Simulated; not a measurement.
# AgCl: single points about a listed cell

How do energy, forces, pressure and gap of AgCl change under random distortions, swapped elements, distortions that keep the symmetry? Each case is one self-consistent run.

Computed with an electronic-structure code (DFT PBE, scalar-relativistic, plane waves, PAW, unless a step's input says otherwise).

## (1) The starting structure

Symmetry: Pm-3m, No. 221, cubic system. The conventional cell has a = 3.434 Å, b = 3.434 Å, c = 3.434 Å, α = 90.00°, β = 90.00°, γ = 90.00°. Ag (site symmetry m-3m) is surrounded by 8 Cl at 2.97 Å. Around Cl (site symmetry m-3m) lie 8 Ag at 2.97 Å.

Structure file:

```xyz
2
Lattice="3.4340 0.0000 0.0000 0.0000 3.4340 0.0000 0.0000 0.0000 3.4340" Properties=species:S:1:pos:R:3 pbc="T T T"
Ag    0.0000    0.0000    0.0000
Cl    1.7170    1.7170    1.7170
```

The structure comes from the Materials Project (structure only).

## (2) Random moves and strain, cell strained

Against the listed cell: strain xx, yy, zz, yz, xz, xy = +3.2, +2.7, +3.8, +0.0, +1.0, +0.3 %; atoms moved by 0.10 Å root mean square, at most 0.10 Å.

Contents of input.yaml:

```yaml
crystal:
  lattice:
    - [3.5451993855, 0.0096151244, 0.03433973]
    - [0.0096151244, 3.5268619696, 0.0002060384]
    - [0.03433973, 0.0002060384, 3.5647386918]
  atoms:
    - { symbol: Ag, position: [-0.0191003249, -0.0219745467, 0.0006086245] }
    - { symbol: Cl, position: [0.5191003249, 0.5219745467, 0.4993913755] }
basis:
  ecutwfc: 420
kpoints:
  mp_grid: { grid: [10, 10, 10] }
hamiltonian:
  xc: pbe
scf:
  occupations: { method: gaussian, width: 0.05 }
output:
  forces: true
  stress: true
  eigenvalues: true
```

The log of the run, cut to the lines that bear on the results:

```text
Warning: RAYON_NUM_THREADS=1 ignored (pool sized by the plan → 1); use --threads N
[...]
Pseudopotentials: kind: paw
Pseudopotential: Ag, paw, valence charge 19, recommended cutoff 420 eV (normal), Ag.paw
Pseudopotential: Cl, paw, valence charge 7, recommended cutoff 420 eV (normal), Cl.paw
Functional definition: PBE
[...]
Crystal: 2 atoms, lattice volume = 44.567 Å³
Basis set: ecut = 420 eV, 871 PW (Γ), exchange–correlation on 48×48×48 points (8 copies of the dense FFT grid, shifted against one another)
Bands: 17, of which v1, the nominal top of the filled ones, is band 13 counted from 1 (12 counted from 0)
Symmetry: 1 space group operations
Space group: P1 (ITA 1), of the structure as read, at distance tolerance 3.5e-5 Å
k-points: 504 of 1000 (time reversal used)
[...]
SCF iter   1: F=—  HF=-8670.576288 eV  |F-HF|=—  |Δ(HF+E_count)|=         —  Δρ=1.56e-3  dr2=1.20e-3  ethr=1.77e-3  ⟨swp⟩=5.7  Hψ=40607  notcnv=0
[...]
SCF iter   6: F=-8670.576512 eV  HF=-8670.576512 eV  |F-HF|=3.07e-10  |Δ(HF+E_count)|=   4.68e-8  Δρ=1.91e-6  dr2=1.56e-9  ethr=7.72e-11  ⟨swp⟩=2.3  Hψ=27917  notcnv=0
[...]
SCF converged after 6 iterations
Free energy (F): -8670.576512 eV
[...]
E sigma→0 (E₀):  -8670.576512 eV
Fermi energy:    7.191164 eV
[...]
--- Forces (eV/Å), atoms counted from 1 ---
  atom   1  Ag    -0.04041656    -0.04920721    -0.00435981
  atom   2  Cl     0.04041299     0.04920301     0.00435869
[...]
--- Stress (GPa, compression-positive) ---
       -3.185503       0.210588       0.247817
        0.210588      -2.975054      -0.021822
        0.247817      -0.021822      -3.391583
  P = ⅓ Tr σ = -3.1840 GPa (-31.840 kbar)
--- Band table (eV; the first three rows and the last of 504) ---
  k-point 0: bands = ["-82.4977", "-46.0301", "-46.0279", "-46.0231", "-7.1734", "4.4161", "4.4762", "5.1054", "5.1679", "5.2621", "5.7160", "5.7786", "5.8144", "7.4823", "16.1596", "16.2308", "19.7373"]
[...]
```

Wall time 17 s (1 thread of an x86-64 CPU, shared host); peak memory 0.78 GiB.

## (3) Substitution of an element, cell strained: Ag → Zr, first probe

The change: Zr takes all sites of Ag, and lengths are scaled by 1.073 as a first guess of the size; strain xx, yy, zz, yz, xz, xy = +2.2, +2.2, +2.2, +0.0, +0.0, +0.0 %.

Contents of input.yaml:

```yaml
crystal:
  lattice:
    - [3.7650538762, 0.0, 0.0]
    - [0.0, 3.7650538762, 0.0]
    - [0.0, 0.0, 3.7650538762]
  atoms:
    - { symbol: Zr, position: [0.0, 0.0, 0.0] }
    - { symbol: Cl, position: [0.5, 0.5, 0.5] }
basis:
  ecutwfc: 420
kpoints:
  mp_grid: { grid: [6, 6, 6] }
hamiltonian:
  xc: pbe
scf:
  occupations: { method: gaussian, width: 0.1 }
output:
  forces: true
  stress: true
  eigenvalues: true
```

The log of the run, cut to the lines that bear on the results:

```text
[...]
SCF converged after 7 iterations
Free energy (F): -5262.958904 eV
[...]
E sigma→0 (E₀):  -5262.948077 eV
Entropy (-TS):   -0.021654 eV (-10.827 meV/atom)
Fermi energy:    9.141363 eV
[...]
--- Forces (eV/Å), atoms counted from 1 ---
  atom   1  Zr     0.00000000     0.00000000    -0.00000000
  atom   2  Cl     0.00000000     0.00000000     0.00000000
[...]
--- Stress (GPa, compression-positive) ---
      -11.877602      -0.000000       0.000000
       -0.000000     -11.877602       0.000000
        0.000000       0.000000     -11.877602
  P = ⅓ Tr σ = -11.8776 GPa (-118.776 kbar)
--- Band table (eV; the first three rows and the last of 20) ---
  k-point 0: bands = ["-41.2891", "-19.2108", "-19.2108", "-19.2108", "-8.2357", "4.2244", "4.2244", "4.2244", "7.0448", "7.5302", "7.5302", "10.4227", "10.4227", "10.4227"]
[...]
```

It took 0.81 s on 1 thread of an x86-64 CPU, shared host; peak memory 0.43 GiB.

## (4) One element swapped, cell strained: Ag → Zr

input.yaml: that of step 3 with these lines changed.

```diff
@@ -11,3 +11,3 @@
 kpoints:
-  mp_grid: { grid: [6, 6, 6] }
+  mp_grid: { grid: [12, 12, 12] }
 hamiltonian:
@@ -20 +20,2 @@
   eigenvalues: true
+  populations: true
```

The log of the run, cut to the lines that bear on the results:

```text
Warning: RAYON_NUM_THREADS=1 ignored (pool sized by the plan → 1); use --threads N
[...]
[... 1 set-up line as earlier in the session ...]
Pseudopotential: Zr, paw, valence charge 12, recommended cutoff 420 eV (normal), Zr.paw
[... 2 set-up lines as earlier in the session ...]
[...]
Crystal: 2 atoms, lattice volume = 53.372 Å³
Basis set: ecut = 420 eV, 1021 PW (Γ), exchange–correlation on 54×54×54 points (8 copies of the dense FFT grid, shifted against one another)
Bands: 14, of which v1, the nominal top of the filled ones, is band 10 counted from 1 (9 counted from 0)
Symmetry: 48 space group operations
Space group: Pm-3m (ITA 221), of the structure as read, at distance tolerance 3.8e-5 Å
k-points: 84 of 1728
[...]
SCF iter   1: F=—  HF=-5262.954673 eV  |F-HF|=—  |Δ(HF+E_count)|=         —  Δρ=1.55e-3  dr2=9.87e-4  ethr=1.77e-3  ⟨swp⟩=5.1  Hψ=5588  notcnv=0
[...]
SCF converged after 6 iterations
Free energy (F): -5262.955069 eV
[...]
E sigma→0 (E₀):  -5262.945774 eV
Entropy (-TS):   -0.018589 eV (-9.295 meV/atom)
Fermi energy:    9.110077 eV
[...]
--- Forces (eV/Å), atoms counted from 1 ---
  atom   1  Zr     0.00000000    -0.00000000    -0.00000000
  atom   2  Cl     0.00000000     0.00000000     0.00000000
[...]
--- Stress (GPa, compression-positive) ---
      -12.187304      -0.000000       0.000000
       -0.000000     -12.187304       0.000000
        0.000000      -0.000000     -12.187304
  P = ⅓ Tr σ = -12.1873 GPa (-121.873 kbar)
--- Band table (eV; the first three rows and the last of 84) ---
  k-point 0: bands = ["-41.2734", "-19.1949", "-19.1949", "-19.1949", "-8.2587", "4.2037", "4.2037", "4.2037", "7.0521", "7.5389", "7.5389", "10.4417", "10.4417", "10.4417"]
[...]
--- Löwdin populations: 2 sites ---
  site symbol       q [e]
     0     Zr     11.5939
     1     Cl      7.3042
  spilling = 0.005360 (of n_electrons = 19.000000)
```

Wall time 3.4 s (1 thread of an x86-64 CPU, shared host); peak memory 0.48 GiB.

By site:

| atom | Löwdin electrons |
| --- | --- |
| Zr1 | 11.59 |
| Cl2 | 7.30 |

## (5) Substitution of an element, cell strained: Cl → I, first probe

What differs from the listed cell: I takes all sites of Cl, and lengths are scaled by 1.090 as a first guess of the size; strain xx, yy, zz, yz, xz, xy = +4.7, +4.7, +4.7, +0.0, +0.0, +0.0 %.

Contents of input.yaml:

```yaml
crystal:
  lattice:
    - [3.9178052256, 0.0, 0.0]
    - [0.0, 3.9178052256, 0.0]
    - [0.0, 0.0, 3.9178052256]
  atoms:
    - { symbol: Ag, position: [0.0, 0.0, 0.0] }
    - { symbol: I, position: [0.5, 0.5, 0.5] }
basis:
  ecutwfc: 420
kpoints:
  mp_grid: { grid: [6, 6, 6] }
hamiltonian:
  xc: pbe
scf:
  occupations: { method: gaussian, width: 0.1 }
output:
  forces: true
  stress: true
  eigenvalues: true
```

The log of the run, cut to the lines that bear on the results:

```text
Warning: RAYON_NUM_THREADS=1 ignored (pool sized by the plan → 1); use --threads N
[...]
[... 2 set-up lines as earlier in the session ...]
Pseudopotential: I, paw, valence charge 17, recommended cutoff 420 eV (normal), I.paw
[... 1 set-up line as earlier in the session ...]
[...]
Crystal: 2 atoms, lattice volume = 60.135 Å³
Basis set: ecut = 420 eV, 1189 PW (Γ), exchange–correlation on 54×54×54 points (8 copies of the dense FFT grid, shifted against one another)
Bands: 22, of which v1, the nominal top of the filled ones, is band 18 counted from 1 (17 counted from 0)
[... 1 set-up line as earlier in the session ...]
Space group: Pm-3m (ITA 221), of the structure as read, at distance tolerance 3.9e-5 Å
k-points: 20 of 216
[...]
SCF iter   1: F=—  HF=-15103.199823 eV  |F-HF|=—  |Δ(HF+E_count)|=         —  Δρ=2.08e-3  dr2=4.37e-3  ethr=1.77e-3  ⟨swp⟩=6.2  Hψ=2024  notcnv=0
[...]
SCF iter   6: F=-15103.198345 eV  HF=-15103.198345 eV  |F-HF|=1.22e-8  |Δ(HF+E_count)|=   8.55e-8  Δρ=6.77e-6  dr2=2.76e-8  ethr=2.78e-10  ⟨swp⟩=6.5  Hψ=1922  notcnv=0
[...]
SCF converged after 6 iterations
Free energy (F): -15103.198345 eV
[...]
E sigma→0 (E₀):  -15103.197695 eV
Entropy (-TS):   -0.001302 eV (-0.651 meV/atom)
Fermi energy:    8.599178 eV
[...]
--- Forces (eV/Å), atoms counted from 1 ---
  atom   1  Ag     0.00000000     0.00000000    -0.00000000
  atom   2  I      0.00000000     0.00000000     0.00000000
[...]
--- Stress (GPa, compression-positive) ---
       -1.369656       0.000000       0.000000
        0.000000      -1.369656       0.000000
       -0.000000       0.000000      -1.369656
  P = ⅓ Tr σ = -1.3697 GPa (-13.697 kbar)
--- Band table (eV; the first three rows and the last of 20) ---
  k-point 0: bands = ["-82.0934", "-45.6176", "-45.6176", "-45.6176", "-35.8046", "-35.8046", "-35.8016", "-35.8016", "-35.8016", "-3.9887", "5.1551", "5.1551", "5.5657", "5.5657", "5.5657", "7.4669", "7.4669", "7.4669", "8.4704", "14.8693", "14.8693", "18.6195"]
[...]
```

Run time: 1.6 s. Hardware: 1 thread of an x86-64 CPU, shared host; peak memory 0.45 GiB.

## (6) Substitution of an element, cell strained: Cl → I

input.yaml: that of step 5 with these lines changed.

```diff
@@ -11,3 +11,3 @@
 kpoints:
-  mp_grid: { grid: [6, 6, 6] }
+  mp_grid: { grid: [12, 12, 12] }
 hamiltonian:
```

The log of the run, cut to the lines that bear on the results:

```text
Warning: RAYON_NUM_THREADS=1 ignored (pool sized by the plan → 1); use --threads N
[...]
[... 4 set-up lines as earlier in the session ...]
[...]
Crystal: 2 atoms, lattice volume = 60.135 Å³
Basis set: ecut = 420 eV, 1189 PW (Γ), exchange–correlation on 54×54×54 points (8 copies of the dense FFT grid, shifted against one another)
Bands: 22, of which v1, the nominal top of the filled ones, is band 18 counted from 1 (17 counted from 0)
[... 2 set-up lines as earlier in the session ...]
k-points: 84 of 1728
[...]
SCF iter   1: F=—  HF=-15103.205896 eV  |F-HF|=—  |Δ(HF+E_count)|=         —  Δρ=2.10e-3  dr2=4.40e-3  ethr=1.77e-3  ⟨swp⟩=6.1  Hψ=8431  notcnv=0
[...]
SCF iter   6: F=-15103.204363 eV  HF=-15103.204362 eV  |F-HF|=1.28e-8  |Δ(HF+E_count)|=   9.99e-8  Δρ=6.97e-6  dr2=3.03e-8  ethr=2.78e-10  ⟨swp⟩=6.6  Hψ=7793  notcnv=0
[...]
SCF converged after 6 iterations
Free energy (F): -15103.204363 eV
[...]
E sigma→0 (E₀):  -15103.204263 eV
Entropy (-TS):   -0.000199 eV (-0.099 meV/atom)
Fermi energy:    8.627231 eV
[...]
--- Forces (eV/Å), atoms counted from 1 ---
  atom   1  Ag     0.00000000     0.00000000    -0.00000000
  atom   2  I      0.00000000    -0.00000000    -0.00000000
[...]
--- Stress (GPa, compression-positive) ---
       -1.419078       0.000000       0.000000
        0.000000      -1.419078       0.000000
        0.000000       0.000000      -1.419078
  P = ⅓ Tr σ = -1.4191 GPa (-14.191 kbar)
--- Band table (eV; the first three rows and the last of 84) ---
  k-point 0: bands = ["-82.0922", "-45.6166", "-45.6166", "-45.6166", "-35.8054", "-35.8054", "-35.8025", "-35.8025", "-35.8025", "-3.9885", "5.1553", "5.1553", "5.5661", "5.5661", "5.5661", "7.4671", "7.4671", "7.4671", "8.4703", "14.8692", "14.8692", "18.6195"]
[...]
```

Wall time 3.6 s (1 thread of an x86-64 CPU, shared host); peak memory 0.52 GiB.

## (7) Substitution of an element, cell strained: Cl → I, first probe

The change: I takes all sites of Cl, and lengths are scaled by 1.090 as a first guess of the size; strain xx, yy, zz, yz, xz, xy = +2.7, +2.7, +2.7, +0.0, +0.0, +0.0 %.

Contents of input.yaml:

```yaml
crystal:
  lattice:
    - [3.8453108024, 0.0, 0.0]
    - [0.0, 3.8453108024, 0.0]
    - [0.0, 0.0, 3.8453108024]
  atoms:
    - { symbol: Ag, position: [0.0, 0.0, 0.0] }
    - { symbol: I, position: [0.5, 0.5, 0.5] }
basis:
  ecutwfc: 420
kpoints:
  mp_grid: { grid: [6, 6, 6] }
hamiltonian:
  xc: pbe
scf:
  occupations: { method: gaussian, width: 0.1 }
output:
  forces: true
  stress: true
  eigenvalues: true
```

The log of the run, cut to the lines that bear on the results:

```text
Warning: RAYON_NUM_THREADS=1 ignored (pool sized by the plan → 1); use --threads N
[...]
[... 4 set-up lines as earlier in the session ...]
[...]
Crystal: 2 atoms, lattice volume = 56.858 Å³
Basis set: ecut = 420 eV, 1141 PW (Γ), exchange–correlation on 54×54×54 points (8 copies of the dense FFT grid, shifted against one another)
Bands: 22, of which v1, the nominal top of the filled ones, is band 18 counted from 1 (17 counted from 0)
[... 2 set-up lines as earlier in the session ...]
k-points: 20 of 216
[...]
SCF iter   1: F=—  HF=-15103.212667 eV  |F-HF|=—  |Δ(HF+E_count)|=         —  Δρ=2.46e-3  dr2=5.54e-3  ethr=1.77e-3  ⟨swp⟩=6.2  Hψ=2020  notcnv=0
[...]
SCF iter   6: F=-15103.210641 eV  HF=-15103.210641 eV  |F-HF|=8.03e-9  |Δ(HF+E_count)|=   1.14e-7  Δρ=7.69e-6  dr2=3.66e-8  ethr=2.78e-10  ⟨swp⟩=6.8  Hψ=1914  notcnv=0
[...]
SCF converged after 6 iterations
Free energy (F): -15103.210641 eV
[...]
E sigma→0 (E₀):  -15103.210010 eV
Entropy (-TS):   -0.001263 eV (-0.632 meV/atom)
Fermi energy:    9.530242 eV
[...]
--- Forces (eV/Å), atoms counted from 1 ---
  atom   1  Ag     0.00000000    -0.00000000     0.00000000
  atom   2  I      0.00000000    -0.00000000    -0.00000000
[...]
--- Stress (GPa, compression-positive) ---
        0.268369       0.000000       0.000000
        0.000000       0.268369       0.000000
        0.000000       0.000000       0.268369
  P = ⅓ Tr σ = 0.2684 GPa (2.684 kbar)
--- Band table (eV; the first three rows and the last of 20) ---
  k-point 0: bands = ["-81.3186", "-44.8412", "-44.8412", "-44.8412", "-35.0359", "-35.0359", "-35.0323", "-35.0323", "-35.0323", "-3.3820", "5.8754", "5.8754", "6.3466", "6.3466", "6.3466", "8.2574", "8.2574", "8.2574", "9.4010", "15.6963", "15.6963", "19.8327"]
[...]
```

Run time: 1 s. Hardware: 1 thread of an x86-64 CPU, shared host; peak memory 0.42 GiB.

## (8) Substitution of an element, cell strained: Cl → I

input.yaml: that of step 7 with these lines changed.

```diff
@@ -11,3 +11,3 @@
 kpoints:
-  mp_grid: { grid: [6, 6, 6] }
+  mp_grid: { grid: [12, 12, 12] }
 hamiltonian:
```

The log of the run, cut to the lines that bear on the results:

```text
Warning: RAYON_NUM_THREADS=1 ignored (pool sized by the plan → 1); use --threads N
[...]
[... 4 set-up lines as earlier in the session ...]
[...]
Crystal: 2 atoms, lattice volume = 56.858 Å³
Basis set: ecut = 420 eV, 1141 PW (Γ), exchange–correlation on 54×54×54 points (8 copies of the dense FFT grid, shifted against one another)
Bands: 22, of which v1, the nominal top of the filled ones, is band 18 counted from 1 (17 counted from 0)
[... 2 set-up lines as earlier in the session ...]
k-points: 84 of 1728
[...]
SCF iter   1: F=—  HF=-15103.219856 eV  |F-HF|=—  |Δ(HF+E_count)|=         —  Δρ=2.46e-3  dr2=5.46e-3  ethr=1.77e-3  ⟨swp⟩=6.0  Hψ=8380  notcnv=0
[...]
SCF iter   6: F=-15103.217798 eV  HF=-15103.217798 eV  |F-HF|=1.19e-8  |Δ(HF+E_count)|=   1.25e-7  Δρ=7.64e-6  dr2=3.66e-8  ethr=2.78e-10  ⟨swp⟩=6.6  Hψ=7873  notcnv=0
[...]
SCF converged after 6 iterations
Free energy (F): -15103.217798 eV
[...]
E sigma→0 (E₀):  -15103.217703 eV
Entropy (-TS):   -0.000191 eV (-0.095 meV/atom)
Fermi energy:    9.556811 eV
[...]
--- Forces (eV/Å), atoms counted from 1 ---
  atom   1  Ag    -0.00000000    -0.00000000     0.00000000
  atom   2  I      0.00000000    -0.00000000    -0.00000000
[...]
--- Stress (GPa, compression-positive) ---
        0.203839      -0.000000       0.000000
        0.000000       0.203839       0.000000
        0.000000       0.000000       0.203839
  P = ⅓ Tr σ = 0.2038 GPa (2.038 kbar)
--- Band table (eV; the first three rows and the last of 84) ---
  k-point 0: bands = ["-81.3167", "-44.8396", "-44.8396", "-44.8396", "-35.0381", "-35.0381", "-35.0345", "-35.0345", "-35.0345", "-3.3827", "5.8762", "5.8762", "6.3475", "6.3475", "6.3475", "8.2570", "8.2570", "8.2570", "9.4010", "15.6960", "15.6960", "19.8327"]
[...]
```

It took 3.3 s on 1 thread of an x86-64 CPU, shared host; peak memory 0.51 GiB.

## (9) A change within the space group

The change: strain xx, yy, zz, yz, xz, xy = +0.7, +0.7, +0.7, +0.0, +0.0, +0.0 %.

Contents of input.yaml:

```yaml
crystal:
  lattice:
    - [3.4593844002, 0.0, 0.0]
    - [0.0, 3.4593844002, 0.0]
    - [0.0, 0.0, 3.4593844002]
  atoms:
    - { symbol: Ag, position: [0.0, 0.0, 0.0] }
    - { symbol: Cl, position: [0.5, 0.5, 0.5] }
basis:
  ecutwfc: 420
kpoints:
  mp_grid: { grid: [10, 10, 10] }
hamiltonian:
  xc: pbe
scf:
  occupations: { method: gaussian, width: 0.05 }
output:
  forces: true
  stress: true
  eigenvalues: true
  populations: true
```

The log of the run, cut to the lines that bear on the results:

```text
Warning: RAYON_NUM_THREADS=1 ignored (pool sized by the plan → 1); use --threads N
[...]
[... 4 set-up lines as earlier in the session ...]
[...]
Crystal: 2 atoms, lattice volume = 41.400 Å³
Basis set: ecut = 420 eV, 799 PW (Γ), exchange–correlation on 48×48×48 points (8 copies of the dense FFT grid, shifted against one another)
Bands: 17, of which v1, the nominal top of the filled ones, is band 13 counted from 1 (12 counted from 0)
[... 1 set-up line as earlier in the session ...]
Space group: Pm-3m (ITA 221), of the structure as read, at distance tolerance 3.5e-5 Å
k-points: 56 of 1000
[...]
SCF iter   1: F=—  HF=-8670.616470 eV  |F-HF|=—  |Δ(HF+E_count)|=         —  Δρ=1.63e-3  dr2=7.78e-4  ethr=1.77e-3  ⟨swp⟩=5.6  Hψ=4463  notcnv=0
[...]
SCF iter   6: F=-8670.616741 eV  HF=-8670.616741 eV  |F-HF|=2.00e-9  |Δ(HF+E_count)|=   1.32e-8  Δρ=2.08e-6  dr2=1.03e-9  ethr=1.79e-10  ⟨swp⟩=2.0  Hψ=3213  notcnv=0
[...]
SCF converged after 6 iterations
Free energy (F): -8670.616741 eV
[...]
E sigma→0 (E₀):  -8670.616741 eV
Fermi energy:    8.324308 eV
[...]
--- Forces (eV/Å), atoms counted from 1 ---
  atom   1  Ag    -0.00000000     0.00000000     0.00000000
  atom   2  Cl     0.00000000    -0.00000000     0.00000000
[...]
--- Stress (GPa, compression-positive) ---
       -1.096462       0.000000       0.000000
        0.000000      -1.096462       0.000000
        0.000000       0.000000      -1.096462
  P = ⅓ Tr σ = -1.0965 GPa (-10.965 kbar)
--- Band table (eV; the first three rows and the last of 56) ---
  k-point 0: bands = ["-81.4829", "-45.0106", "-45.0106", "-45.0106", "-6.4006", "5.4074", "5.4074", "6.3005", "6.3005", "6.3005", "6.6046", "6.6046", "6.6046", "8.6055", "17.3935", "17.3935", "21.5398"]
[...]
--- Löwdin populations: 2 sites ---
  site symbol       q [e]
     0     Ag     18.4083
     1     Cl      7.5078
  spilling = 0.003228 (of n_electrons = 26.000000)
```

Run time: 1.7 s. Hardware: 1 thread of an x86-64 CPU, shared host; peak memory 0.46 GiB.

Per atom:

| atom | Löwdin electrons |
| --- | --- |
| Ag1 | 18.41 |
| Cl2 | 7.51 |

## (10) All points side by side

```
step                                               case  energy (meV/atom)  pressure (GPa)  largest force (eV/Å)  gap on the mesh (eV)
                               listed cell, run earlier                  0            -0.1                  0.00                  0.57
   2             random moves and strain, cell strained              +21.9            -3.2                  0.06                  0.58
   4        one element swapped, cell strained: Ag → Zr                n/a           -12.2                  0.00                  0.00
   6  substitution of an element, cell strained: Cl → I                n/a            -1.4                  0.00                  0.00
   8  substitution of an element, cell strained: Cl → I                n/a             0.2                  0.00                  0.00
   9                    a change within the space group               +1.8            -1.1                  0.00                  0.57
```

Energies are counted from the listed cell, with the smearing taken to zero. Other atoms or functionals have another zero of energy (n/a). A gap of 0.00 means none on the mesh at this level.

At the listed geometry the pressure is -0.1 GPa and the largest force 0.00 eV/Å: close to this functional's equilibrium. The lowest comparable point ties with the listed cell within 3 meV/atom. The costliest is step 2, at 22 meV/atom. Among the distorted cells of the listed formula and level the largest force, 0.06 eV/Å, comes in step 2, shared by 2 atoms. These runs have no spin-orbit coupling; with I it would split and shift bands. The final runs have no spin polarisation, so no magnetic state was tried and one may lie lower.

These are semilocal Kohn-Sham gaps, which aren't the measured quantity. Such gaps usually fall short of the measured ones; spin-orbit coupling, left out here, narrows gaps with I, so the two errors partly cancel.
